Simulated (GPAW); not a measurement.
HfB:

```
Hf B
1.0
     0.00000    2.31000    2.31000
     2.31000    0.00000    2.31000
     2.31000    2.31000    0.00000
Hf B
1 1
Direct
  0.50000 0.50000 0.50000
  0.00000 0.00000 0.00000
```

Program: GPAW 26.7.0. Alike in all runs: task single point; level r2SCAN+U; potentials or basis GPAW PAW data sets (gpaw-data 1.2.1), pw; no spin polarisation; cell as given; k mesh 10 × 10 × 10; cutoff (eV) 800; smearing fermi-dirac 0.05 eV.

Order these runs on this cell by their pressure, lowest first.
A. U Hf d U = 2 eV
B. U Hf d U = 1 eV
C. U Hf d U = 6 eV
D. U Hf d U = 5 eV
E. U Hf d U = 3 eV

B (35.2 GPa), A (39.1 GPa), E (42.9 GPa), D (50.7 GPa), C (54.7 GPa).

Caveats: the pressure on the cell as given is tens of GPa; the PAW data sets were made with another functional, which shifts forces and pressure a little; U without spin polarisation on a metal has little footing; the U is typed as a test and isn't derived for this compound.

Time and hardware: 5 timed runs behind this (r2SCAN+U single point; inputs of 2 atoms) needed 66 to 72 s of wall time each (median 67 s), on one thread of Arm Neoverse V2. The hosts were shared with other jobs.
